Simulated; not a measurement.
# CdH2O2: turned molecular ions, part 2 of 4

This session takes CdH2O2 and sets out to relax the crystal and see how much the orientation of its molecular ions matters.

DFT PBE+D3(BJ), scalar-relativistic, plane waves, PAW. The steps go on from the part before.

**3. The relaxation**

input.yaml reads:

```yaml
crystal:
  lattice:
    - [3.5155259648, 0.0, 0.0]
    - [-1.7577629824, 3.0445347931, 0.0]
    - [0.0, 0.0, 4.64297929]
  atoms:
    - { symbol: Cd, position: [0.0, 0.0, 0.0] }
    - { symbol: H, position: [0.66666667, 0.33333333, 0.55096072] }
    - { symbol: H, position: [0.33333333, 0.66666667, 0.44903928] }
    - { symbol: O, position: [0.66666667, 0.33333333, 0.759372] }
    - { symbol: O, position: [0.33333333, 0.66666667, 0.240628] }
basis:
  ecutwfc: 420
kpoints:
  mp_grid: { grid: [6, 6, 6] }
hamiltonian:
  xc: pbe
  dispersion: d3bj
scf:
  occupations: { method: gaussian, width: 0.02 }
output:
  forces: true
  stress: true
  eigenvalues: true
  write_density: true
  write_potential: true
  elf: true
  volumetric_format: npy
relax:
  adjacent_minimum: "off"
  f_tol: 0.02
  max_steps: 70
  cell: { stress_tol: 0.1 }
```

Command:

```console
> dft run input.yaml --threads 2 --pin off --max-ram 5120MiB --backend cpu --events-out ev --progress --plain --runs-dir out
```

What it wrote:

```text
Warning: RAYON_NUM_THREADS=2 ignored (pool sized by the plan → 2); use --threads N
Engine: dft, aarch64-unknown-linux-gnu
Pseudopotentials: kind: paw
Pseudopotential: Cd, paw, valence charge 20, recommended cutoff 420 eV (normal), Cd.paw
Pseudopotential: H, paw, valence charge 1, recommended cutoff 420 eV (normal), H.paw
Pseudopotential: O, paw, valence charge 6, recommended cutoff 420 eV (normal), O.paw
Functional definition: PBE
  parameter kappa = 0.804
  parameter beta = 0.06672455060314922
  exchange = pbe_x(kappa = kappa, mu = beta*pi^2/3)
  correlation = pbe_c(beta = beta)
Crystal: 5 atoms, lattice volume = 49.694 Å³
Basis set: ecut = 420 eV, 981 PW (Γ), exchange–correlation on 48×48×64 points (8 copies of the dense FFT grid, shifted against one another)
Bands: 22, of which v1, the nominal top of the filled ones, is band 17 counted from 1 (16 counted from 0)
Symmetry: 12 space group operations
Space group: P-3m1 (ITA 164), of the structure as read, at distance tolerance 3.7e-5 Å
k-points: 34 of 216
Non-local potential: Cd, projectors of the file, l = 0: 3, l = 1: 2, l = 2: 2, l = 3: 1
Non-local potential: H, projectors of the file, l = 0: 2, l = 1: 1
Non-local potential: O, projectors of the file, l = 0: 2, l = 1: 2, l = 2: 1
PAW form: soft (Blöchl's): semilocal exchange-correlation on the pseudo side does not see the compensation charge
PAW one-centre angular grid: Cd, 590 points (default); XC on 64 Gauss nodes
PAW one-centre angular grid: H, 110 points (default); XC on 64 Gauss nodes
PAW one-centre angular grid: O, 110 points (default); XC on 64 Gauss nodes
Initial density: superposition of atomic densities (neutral atoms: chi_scale 0, normalization atom), corrected by the library's trained network
Initial wavefunctions: pseudopotential atomic-orbital guess
Functional: x = pbe(κ = 0.804, μ = 0.2195149727645171), c = pbe(β = 0.06672455060314922)
SCF iter   1: F=—  HF=-9421.908737 eV  |F-HF|=—  |Δ(HF+E_count)|=         —  Δρ=1.57e-3  dr2=1.03e-3  ethr=1.77e-3  ⟨swp⟩=5.2  Hψ=3204  notcnv=0
preconditioner: auto → Resta (q_TF=auto, 2.561 Å⁻¹)  ε∞=4.2  [insulator: Δε(μ)=1.766 eV  Ē_g=15.058 eV  σ=0.020 eV  W_gap=1.00  n_scr=20 (ndim 8)  ℏωp=26.9 eV  f_vac=0.075  D(μ)=0.00/eV (n_scr^D=0)  ε∞_Penn≈4.2]
SCF iter   2: F=—  HF=-9421.909116 eV  |F-HF|=—  |Δ(HF+E_count)|=   3.78e-4  Δρ=8.04e-4  dr2=2.09e-4  ethr=3.02e-6  ⟨swp⟩=2.3  Hψ=1605  notcnv=0  defer=10
SCF iter   3: F=—  HF=-9421.908918 eV  |F-HF|=—  |Δ(HF+E_count)|=   1.97e-4  Δρ=3.16e-4  dr2=6.13e-5  ethr=6.14e-7  ⟨swp⟩=2.0  Hψ=1141  notcnv=0  defer=12
SCF iter   4: F=—  HF=-9421.908894 eV  |F-HF|=—  |Δ(HF+E_count)|=   2.44e-5  Δρ=8.17e-5  dr2=5.05e-6  ethr=1.80e-7  ⟨swp⟩=2.1  Hψ=1063  notcnv=0  defer=10
SCF iter   5: F=—  HF=-9421.908897 eV  |F-HF|=—  |Δ(HF+E_count)|=   3.10e-6  Δρ=3.38e-5  dr2=5.91e-7  ethr=1.49e-8  ⟨swp⟩=2.3  Hψ=1083  notcnv=0  defer=10
SCF iter   6: F=-9421.908898 eV  HF=-9421.908898 eV  |F-HF|=6.72e-8  |Δ(HF+E_count)|=   7.93e-7  Δρ=1.00e-5  dr2=5.17e-8  ethr=2.94e-10  ⟨swp⟩=12.0  Hψ=5217  notcnv=0
SCF 1 converged in 6 iterations: F = -9421.908898 eV  dr2 = 5.17e-8
relax step   1: F+E_penalty+E_count = -9421.90889790 eV  Δ(F+E_penalty+E_count) = +0.000e0 eV  max|allowed force component| = 2.488e-1 eV/Å  Δτ_max = 0.0000 Å  P = +1.348 GPa  Ω = 49.694 Å³  (6 SCF iters, dr2 threshold 1.00e-7 eV, accepted)
Crystal: 5 atoms, lattice volume = 50.376 Å³
Initial density: handed on by an earlier stage of this run
Initial wavefunctions: those handed on with the density
iter 1 solved again at ethr=4.79e-6 eV; its pass at ethr=3.10e-3 eV (dr2=1.63e-3 eV) is discarded
SCF iter   1: F=—  HF=-9421.909989 eV  |F-HF|=—  |Δ(HF+E_count)|=         —  Δρ=2.92e-3  dr2=1.68e-3  ethr=4.79e-6  ⟨swp⟩=1.8  Hψ=4083  notcnv=0
preconditioner: auto → Resta (q_TF=auto, 2.555 Å⁻¹)  ε∞=4.2  [insulator: Δε(μ)=1.697 eV  Ē_g=14.941 eV  σ=0.020 eV  W_gap=1.00  n_scr=20 (ndim 8)  ℏωp=26.7 eV  f_vac=0.084  D(μ)=0.00/eV (n_scr^D=0)  ε∞_Penn≈4.2]
SCF iter   2: F=—  HF=-9421.909760 eV  |F-HF|=—  |Δ(HF+E_count)|=   2.29e-4  Δρ=1.41e-3  dr2=3.40e-4  ethr=4.79e-6  ⟨swp⟩=2.4  Hψ=1100  notcnv=0
SCF iter   3: F=—  HF=-9421.909808 eV  |F-HF|=—  |Δ(HF+E_count)|=   4.76e-5  Δρ=4.76e-4  dr2=6.64e-5  ethr=1.00e-6  ⟨swp⟩=2.2  Hψ=1075  notcnv=0
SCF iter   4: F=—  HF=-9421.909817 eV  |F-HF|=—  |Δ(HF+E_count)|=   9.52e-6  Δρ=1.06e-4  dr2=4.72e-6  ethr=1.95e-7  ⟨swp⟩=2.2  Hψ=1157  notcnv=0
SCF iter   5: F=—  HF=-9421.909820 eV  |F-HF|=—  |Δ(HF+E_count)|=   2.81e-6  Δρ=4.70e-5  dr2=7.50e-7  ethr=1.39e-8  ⟨swp⟩=2.0  Hψ=1044  notcnv=0
SCF iter   6: F=-9421.909821 eV  HF=-9421.909821 eV  |F-HF|=5.01e-8  |Δ(HF+E_count)|=   8.89e-7  Δρ=6.15e-6  dr2=1.50e-8  ethr=1.47e-9  ⟨swp⟩=9.4  Hψ=4969  notcnv=0
SCF 2 converged in 6 iterations: F = -9421.909821 eV  dr2 = 1.50e-8
relax step   2: F+E_penalty+E_count = -9421.90982093 eV  Δ(F+E_penalty+E_count) = -9.230e-4 eV  max|allowed force component| = 8.027e-2 eV/Å  Δτ_max = 0.0115 Å  P = +0.032 GPa  Ω = 50.376 Å³  energy of the carried Pulay correction = -2.818e-3 eV  (6 SCF iters, dr2 threshold 5.00e-7 eV, accepted)
Crystal: 5 atoms, lattice volume = 50.035 Å³
iter 1 solved again at ethr=5.09e-6 eV; its pass at ethr=3.10e-3 eV (dr2=1.73e-3 eV) is discarded
SCF iter   1: F=—  HF=-9421.911447 eV  |F-HF|=—  |Δ(HF+E_count)|=         —  Δρ=3.50e-3  dr2=1.47e-3  ethr=5.09e-6  ⟨swp⟩=2.2  Hψ=3785  notcnv=0
preconditioner: auto → Resta (q_TF=auto, 2.558 Å⁻¹)  ε∞=4.2  [insulator: Δε(μ)=1.689 eV  Ē_g=14.973 eV  σ=0.020 eV  W_gap=1.00  n_scr=20 (ndim 8)  ℏωp=26.8 eV  f_vac=0.072  D(μ)=0.00/eV (n_scr^D=0)  ε∞_Penn≈4.2]
SCF iter   2: F=—  HF=-9421.911529 eV  |F-HF|=—  |Δ(HF+E_count)|=   8.26e-5  Δρ=1.78e-3  dr2=3.32e-4  ethr=4.31e-6  ⟨swp⟩=1.6  Hψ=776  notcnv=0
SCF iter   3: F=—  HF=-9421.911643 eV  |F-HF|=—  |Δ(HF+E_count)|=   1.14e-4  Δρ=5.25e-4  dr2=7.58e-5  ethr=9.76e-7  ⟨swp⟩=2.0  Hψ=962  notcnv=0
SCF iter   4: F=—  HF=-9421.911637 eV  |F-HF|=—  |Δ(HF+E_count)|=   5.86e-6  Δρ=7.03e-5  dr2=2.18e-6  ethr=2.23e-7  ⟨swp⟩=2.0  Hψ=1158  notcnv=0
SCF iter   5: F=-9421.911640 eV  HF=-9421.911640 eV  |F-HF|=9.42e-8  |Δ(HF+E_count)|=   3.26e-6  Δρ=2.92e-5  dr2=3.24e-7  ethr=1.18e-9  ⟨swp⟩=10.9  Hψ=5385  notcnv=0
SCF 3 converged in 5 iterations: F = -9421.911640 eV  dr2 = 3.24e-7
relax step   3: F+E_penalty+E_count = -9421.91164044 eV  Δ(F+E_penalty+E_count) = -1.820e-3 eV  max|allowed force component| = 2.798e-2 eV/Å  Δτ_max = 0.0172 Å  P = -0.044 GPa  Ω = 50.035 Å³  energy of the carried Pulay correction = -1.412e-3 eV  (5 SCF iters, dr2 threshold 4.03e-7 eV, accepted)
Crystal: 5 atoms, lattice volume = 50.096 Å³
iter 1 solved again at ethr=3.65e-7 eV; its pass at ethr=3.10e-3 eV (dr2=1.24e-4 eV) is discarded
SCF iter   1: F=—  HF=-9421.911403 eV  |F-HF|=—  |Δ(HF+E_count)|=         —  Δρ=9.72e-4  dr2=1.08e-4  ethr=3.65e-7  ⟨swp⟩=2.1  Hψ=3864  notcnv=0
preconditioner: auto → Resta (q_TF=auto, 2.558 Å⁻¹)  ε∞=4.2  [insulator: Δε(μ)=1.704 eV  Ē_g=14.975 eV  σ=0.020 eV  W_gap=1.00  n_scr=20 (ndim 8)  ℏωp=26.8 eV  f_vac=0.078  D(μ)=0.00/eV (n_scr^D=0)  ε∞_Penn≈4.2]
SCF iter   2: F=—  HF=-9421.911428 eV  |F-HF|=—  |Δ(HF+E_count)|=   2.56e-5  Δρ=4.95e-4  dr2=2.53e-5  ethr=3.17e-7  ⟨swp⟩=1.5  Hψ=766  notcnv=0
SCF iter   3: F=—  HF=-9421.911458 eV  |F-HF|=—  |Δ(HF+E_count)|=   3.01e-5  Δρ=1.36e-4  dr2=5.59e-6  ethr=7.43e-8  ⟨swp⟩=2.0  Hψ=968  notcnv=0
SCF iter   4: F=—  HF=-9421.911458 eV  |F-HF|=—  |Δ(HF+E_count)|=   9.58e-7  Δρ=1.85e-5  dr2=1.10e-7  ethr=1.65e-8  ⟨swp⟩=2.0  Hψ=1165  notcnv=0
SCF iter   5: F=-9421.911458 eV  HF=-9421.911458 eV  |F-HF|=8.08e-10  |Δ(HF+E_count)|=   1.72e-7  Δρ=8.42e-6  dr2=2.53e-8  ethr=1.44e-10  ⟨swp⟩=9.0  Hψ=4785  notcnv=0
SCF 4 converged in 5 iterations: F = -9421.911458 eV  dr2 = 2.53e-8
relax step   4: F+E_penalty+E_count = -9421.91145770 eV  Δ(F+E_penalty+E_count) = +1.827e-4 eV  max|allowed force component| = 7.259e-3 eV/Å  Δτ_max = 0.0046 Å  P = +0.007 GPa  Ω = 50.096 Å³  energy of the carried Pulay correction = -1.664e-3 eV  (5 SCF iters, dr2 threshold 4.89e-8 eV, accepted)
Initial wavefunctions: pseudopotential atomic-orbital guess (no wavefunctions were taken with the density)
iter 1 solved again at ethr=5.26e-8 eV; its pass at ethr=3.10e-3 eV (dr2=1.79e-5 eV) is discarded
SCF iter   1: F=—  HF=-9421.913402 eV  |F-HF|=—  |Δ(HF+E_count)|=         —  Δρ=1.62e-4  dr2=1.06e-6  ethr=5.26e-8  ⟨swp⟩=3.4  Hψ=5301  notcnv=0
preconditioner: auto → Resta (q_TF=auto, 2.558 Å⁻¹)  ε∞=4.2  [insulator: Δε(μ)=1.702 eV  Ē_g=14.973 eV  σ=0.020 eV  W_gap=1.00  n_scr=20 (ndim 8)  ℏωp=26.8 eV  f_vac=0.077  D(μ)=0.00/eV (n_scr^D=0)  ε∞_Penn≈4.2]
SCF iter   2: F=—  HF=-9421.913531 eV  |F-HF|=—  |Δ(HF+E_count)|=   1.28e-4  Δρ=8.25e-5  dr2=3.06e-7  ethr=3.12e-9  ⟨swp⟩=2.4  Hψ=1039  notcnv=0
SCF iter   3: F=—  HF=-9421.913564 eV  |F-HF|=—  |Δ(HF+E_count)|=   3.35e-5  Δρ=1.70e-5  dr2=4.52e-8  ethr=9.01e-10  ⟨swp⟩=2.0  Hψ=1190  notcnv=0
SCF iter   4: F=—  HF=-9421.913565 eV  |F-HF|=—  |Δ(HF+E_count)|=   6.19e-7  Δρ=1.40e-6  dr2=5.04e-10  ethr=1.33e-10  ⟨swp⟩=2.0  Hψ=1190  notcnv=0
SCF iter   5: F=-9421.913565 eV  HF=-9421.913565 eV  |F-HF|=4.55e-11  |Δ(HF+E_count)|=   6.00e-9  Δρ=3.50e-7  dr2=5.13e-11  ethr=1.00e-12  ⟨swp⟩=6.4  Hψ=3333  notcnv=0
SCF 5 converged in 5 iterations: F = -9421.913565 eV  dr2 = 5.13e-11
relax step   5: F+E_penalty+E_count = -9421.91356510 eV  Δ(F+E_penalty+E_count) = -2.107e-3 eV  max|allowed force component| = 6.710e-3 eV/Å  Δτ_max = 0.0000 Å  P = +0.059 GPa  Ω = 50.096 Å³  stress off target by 1.19e-1 GPa  SCF on the basis re-selected at this cell (its energy is not comparable with the rows above)  (5 SCF iters)
basis re-selected at this cell: Δ(F+E_penalty+E_count) = -2.107e-3 eV, ΔP = +0.051 GPa vs the last step (what re-selecting the basis moved, of the pressure what is left beyond the Pulay correction that the steps carried, after the strain that the cell walked since its last selection, with what the two solves' SCF thresholds leave and, on support functions, any second-order correction that the steps lacked; it is no measure of the basis error at this ecutwfc). This SCF's stress stands 1.19e-1 GPa from its target on what of the cell is left free (relax.cell.stress_tol is 1.00e-1 GPa) and its largest allowed force component is 6.71e-3 eV/Å (relax.f_tol is 2.00e-2 eV/Å): not within both, so this SCF does not close the relaxation
Crystal: 5 atoms, lattice volume = 50.098 Å³
iter 1 solved again at ethr=1.08e-7 eV; its pass at ethr=3.10e-3 eV (dr2=3.67e-5 eV) is discarded
SCF iter   1: F=—  HF=-9421.913557 eV  |F-HF|=—  |Δ(HF+E_count)|=         —  Δρ=3.86e-4  dr2=2.93e-5  ethr=1.08e-7  ⟨swp⟩=2.9  Hψ=3956  notcnv=0
preconditioner: auto → Resta (q_TF=auto, 2.558 Å⁻¹)  ε∞=4.2  [insulator: Δε(μ)=1.694 eV  Ē_g=14.968 eV  σ=0.020 eV  W_gap=1.00  n_scr=20 (ndim 8)  ℏωp=26.8 eV  f_vac=0.076  D(μ)=0.00/eV (n_scr^D=0)  ε∞_Penn≈4.2]
SCF iter   2: F=—  HF=-9421.913570 eV  |F-HF|=—  |Δ(HF+E_count)|=   1.31e-5  Δρ=1.92e-4  dr2=6.60e-6  ethr=8.60e-8  ⟨swp⟩=2.3  Hψ=1103  notcnv=0
SCF iter   3: F=—  HF=-9421.913572 eV  |F-HF|=—  |Δ(HF+E_count)|=   2.08e-6  Δρ=6.55e-5  dr2=1.25e-6  ethr=1.94e-8  ⟨swp⟩=2.1  Hψ=980  notcnv=0
SCF iter   4: F=—  HF=-9421.913572 eV  |F-HF|=—  |Δ(HF+E_count)|=   2.90e-7  Δρ=1.30e-5  dr2=7.35e-8  ethr=3.68e-9  ⟨swp⟩=2.1  Hψ=1146  notcnv=0
SCF iter   5: F=-9421.913573 eV  HF=-9421.913573 eV  |F-HF|=2.83e-9  |Δ(HF+E_count)|=   1.02e-7  Δρ=4.11e-6  dr2=7.26e-9  ethr=1.04e-10  ⟨swp⟩=8.7  Hψ=4543  notcnv=0
SCF 6 converged in 5 iterations: F = -9421.913573 eV  dr2 = 7.26e-9
relax step   6: F+E_penalty+E_count = -9421.91357252 eV  Δ(F+E_penalty+E_count) = -7.420e-6 eV  max|allowed force component| = 1.465e-3 eV/Å  Δτ_max = 0.0022 Å  P = -0.022 GPa  Ω = 50.098 Å³  energy of the carried Pulay correction = -6.591e-5 eV  (5 SCF iters, dr2 threshold 3.55e-8 eV, accepted)
iter 1 solved again at ethr=5.19e-8 eV; its pass at ethr=3.10e-3 eV (dr2=1.76e-5 eV) is discarded
SCF iter   1: F=—  HF=-9421.913598 eV  |F-HF|=—  |Δ(HF+E_count)|=         —  Δρ=2.50e-5  dr2=4.25e-8  ethr=5.19e-8  ⟨swp⟩=3.4  Hψ=5317  notcnv=0
preconditioner: auto → Resta (q_TF=auto, 2.558 Å⁻¹)  ε∞=4.2  [insulator: Δε(μ)=1.696 eV  Ē_g=14.970 eV  σ=0.020 eV  W_gap=1.00  n_scr=20 (ndim 8)  ℏωp=26.8 eV  f_vac=0.076  D(μ)=0.00/eV (n_scr^D=0)  ε∞_Penn≈4.2]
SCF iter   2: F=—  HF=-9421.913631 eV  |F-HF|=—  |Δ(HF+E_count)|=   3.29e-5  Δρ=1.29e-5  dr2=1.14e-8  ethr=1.25e-10  ⟨swp⟩=2.2  Hψ=1179  notcnv=0
SCF iter   3: F=—  HF=-9421.913631 eV  |F-HF|=—  |Δ(HF+E_count)|=   4.63e-8  Δρ=1.05e-6  dr2=3.89e-10  ethr=3.36e-11  ⟨swp⟩=2.0  Hψ=1190  notcnv=0
SCF iter   4: F=-9421.913631 eV  HF=-9421.913631 eV  |F-HF|=9.82e-11  |Δ(HF+E_count)|=  4.60e-10  Δρ=4.71e-7  dr2=9.11e-11  ethr=1.00e-12  ⟨swp⟩=6.2  Hψ=3365  notcnv=0
SCF 7 converged in 4 iterations: F = -9421.913631 eV  dr2 = 9.11e-11
relax step   7: F+E_penalty+E_count = -9421.91363093 eV  Δ(F+E_penalty+E_count) = -5.841e-5 eV  max|allowed force component| = 1.446e-3 eV/Å  Δτ_max = 0.0000 Å  P = -0.023 GPa  Ω = 50.098 Å³  stress off target by 5.80e-2 GPa  SCF on the basis re-selected at this cell (its energy is not comparable with the rows above)  (4 SCF iters)
basis re-selected at this cell: Δ(F+E_penalty+E_count) = -5.841e-5 eV, ΔP = -0.001 GPa vs the last step (what re-selecting the basis moved, of the pressure what is left beyond the Pulay correction that the steps carried, after the strain that the cell walked since its last selection, with what the two solves' SCF thresholds leave and, on support functions, any second-order correction that the steps lacked; it is no measure of the basis error at this ecutwfc). This SCF's stress stands 5.80e-2 GPa from its target on what of the cell is left free (relax.cell.stress_tol is 1.00e-1 GPa) and its largest allowed force component is 1.45e-3 eV/Å (relax.f_tol is 2.00e-2 eV/Å): within both
SCF converged after 4 iterations
Free energy (F): -9421.913631 eV
Harris-Foulkes:  -9421.913631 eV  (|F-HF|=9.82e-11)
Internal energy: -9421.913631 eV  (E = F + TS)
E sigma→0 (E₀):  -9421.913631 eV
Fermi energy:    6.874383 eV
--- Per-component energies (eV) ---
  E_band       = -523.689702
  E_kinetic    = 883.116531
  E_local      = -4534.012529  (includes V_loc(G=0)·N_el)
  E_nonlocal   = 136.077602
  E_hartree    = 2019.952299
  E_xc         = -340.828805
  E_vxc        = -431.174416  (∫ρ·V_xc dr)
  E_paw        = -4403.617477  (= ΣΔE_a)
  E_vpaw       = -617.603975  (= ΣTr[D̂ρ^β])
  E_aug_tail   = 0.002421  (compensation charges beyond the density's cutoff)
  E_ewald      = -3181.954433
  E_disp       = -0.649240  (pairwise vdW)
  E_smearing   = -0.000000  (= −TS)
  E_closure    = 0.000000  (closes the sum)
  Σ components = -9421.913631   (vs F -9421.913631, Δ=0.00e0)
--- Forces (eV/Å), atoms counted from 1 ---
  atom   1  Cd     0.00000000     0.00000000     0.00000000
  atom   2  H     -0.00000000     0.00000000     0.00144583
  atom   3  H      0.00000000    -0.00000000    -0.00144583
  atom   4  O      0.00000000    -0.00000000     0.00076877
  atom   5  O     -0.00000000     0.00000000    -0.00076877
  max |Σ_I F_I| component: 2.28e-18 eV/Å
--- Stress (GPa, compression-positive) ---
       -0.005581      -0.000000      -0.000000
       -0.000000      -0.005581       0.000000
       -0.000000       0.000000      -0.058019
  P = ⅓ Tr σ = -0.0231 GPa (-0.231 kbar)
--- Band table (eV; the first three rows and the last of 34) ---
  k-point 0: bands = ["-93.6810", "-54.8223", "-54.7602", "-54.7602", "-12.4516", "-11.4480", "-1.4962", "-0.3789", "-0.3789", "0.3227", "0.3227", "1.0668", "1.8447", "4.9925", "4.9925", "5.6590", "5.6590", "7.7224", "12.2578", "16.2079", "18.7758", "18.7758"]
  k-point 1: bands = ["-93.6810", "-54.8223", "-54.7602", "-54.7602", "-12.3949", "-11.5168", "-1.3903", "-0.3751", "-0.3751", "0.3201", "0.3201", "1.0478", "1.6228", "4.9159", "4.9159", "5.7453", "5.7453", "8.1240", "12.1812", "16.0151", "18.7605", "18.7605"]
  k-point 2: bands = ["-93.6810", "-54.8223", "-54.7602", "-54.7602", "-12.2426", "-11.6930", "-1.1350", "-0.3676", "-0.3676", "0.3150", "0.3150", "0.9538", "1.2217", "4.7965", "4.7965", "5.8828", "5.8828", "9.1377", "11.5991", "16.1872", "18.5546", "18.7483"]
  k-point 33: bands = ["-93.6808", "-54.8216", "-54.7638", "-54.7638", "-11.8061", "-11.8061", "-0.5636", "-0.5636", "-0.0086", "-0.0086", "0.3447", "1.4515", "1.4515", "2.9149", "3.6714", "5.1236", "5.1236", "13.0702", "14.1763", "14.8542", "14.8542", "16.3468"]
--- Relaxed structure (5 steps of the walk, 5 accepted, 2 SCFs on fresh bases) ---
  F+E_penalty+E_count = -9421.91363093 eV   max|allowed force component| = 1.446e-3 eV/Å   (the final SCF, on the basis selected at the relaxed cell)
  cell:  # Å, volume = 50.0978 Å³
    - [3.5460080570948147, 4.419834808743431e-33, -1.8393574982847328e-19]
    - [-1.7730040285474074, 3.0709330594684094, 9.196787491423584e-20]
    - [-2.429252082637159e-19, -2.1889898220026334e-33, 4.600533305506707]
  atoms:
    - { symbol: Cd, position: [-2.643514220240589e-34, 9.212032944517797e-35, -7.472458383404968e-20] }
    - { symbol: H, position: [0.6666666666666667, 0.33333333333333337, 0.5486384711376847] }
    - { symbol: H, position: [0.33333333333333337, 0.6666666666666667, 0.45136152886231523] }
    - { symbol: O, position: [0.6666666666666667, 0.33333333333333337, 0.7601592947291108] }
    - { symbol: O, position: [0.33333333333333337, 0.6666666666666667, 0.2398407052708895] }
```

Run time: 8.6 s. Hardware: 2 threads of Arm Neoverse V1, shared host; peak memory 0.34 GiB.

The steps of the relaxation:

```csv
step,energy from step 1 (eV/cell),largest force component (eV/Å),pressure (GPa),volume (Å³)
1,0.0000,0.2488,1.35,49.69
2,-0.0009,0.0803,0.03,50.38
3,-0.0027,0.0280,-0.04,50.03
4,-0.0026,0.0073,0.01,50.10
5,-0.0047,0.0067,0.06,50.10
6,-0.0047,0.0015,-0.02,50.10
7,-0.0047,0.0014,-0.02,50.10
```

Step 1 is the start. Steps 5, 7 each repeat the geometry before them on a plane-wave basis chosen anew, so the energy can jump there without any move.

|  | before | after | change |
| --- | --- | --- | --- |
| a (Å) | 3.516 | 3.546 | +0.9 % |
| b (Å) | 3.516 | 3.546 | +0.9 % |
| c (Å) | 4.643 | 4.601 | -0.9 % |
| volume (Å³/atom) | 9.94 | 10.02 | +0.8 % |
| shortest distance (Å) | 0.968 | 0.973 | +0.6 % |
| space group (0.01 Å) | P-3m1 | P-3m1 | same |

The run keeps the 12 symmetry operations of the start, so it could not have lowered the symmetry.

Density in a lattice plane of the grid's cell (edges 3.55 and 4.60 Å, at 0.333 of the third edge), which holds H and O.

Ten even steps from '0' (0.02 e/Å³) to '9' (7.52 e/Å³):
```
000000000000000000
000000000011211000
000000000134542100
000000000258985200
000000001269996210
000000000146764100
000000000124442100
000000000012321000
000000000001210000
000000000000100000
000000000000000000
000000000000000000
000000000000000000
000000000000000000
000000000000000000
000000000000000000
000000000000000000
000000000000000000
000000000000000000
000000000000000000
```
Columns run along the first of these edges and rows up along the second, over one cell in 18 and 20 even steps from the bottom left corner. Atoms in the plane (fractional): H at (0.67, 0.55), O at (0.67, 0.76).

ELF in the same plane.

Ten even steps from ' ' (0.01) to '@' (0.98):
```
  ..........    ..--==++**++==--..  
    ......    ..--**##########**--..
..    ..    ..--**%%%%######%%%%**--
::          ::++%%%%%%**==**%%%%%%++
::..      ..::**%%%%##==..==##%%%%**
::..      ..::++######++==++######++
..          ..--++####%%%%%%####++--
              ::==**%%@@@@@@%%**==::
              ..--**@@@@@@@@%%**--..
                ..==%%@@@@@@%%==..  
    ......        ..++##%%##++..    
  ..::::::..        ..::--::..      
..::------::..                      
::--======--::..                  ..
::--======--::....              ....
::::::::::::::..                  ..
..............                      
                                    
  ..........                        
  ..........        ..::::::..      
```
Columns run along the first of these edges and rows up along the second, over one cell in 18 and 20 even steps from the bottom left corner. Atoms in the plane (fractional): H at (0.67, 0.55), O at (0.67, 0.76).

Both are smooth fields of the valence electrons: close to the nuclei they are not physical.

Maxima of ELF outside the ion cores: 0.99 at H; 0.86 beside O, off the lines to its neighbours, 0.6 Å from O.

(Continued in part 3 of 4.)
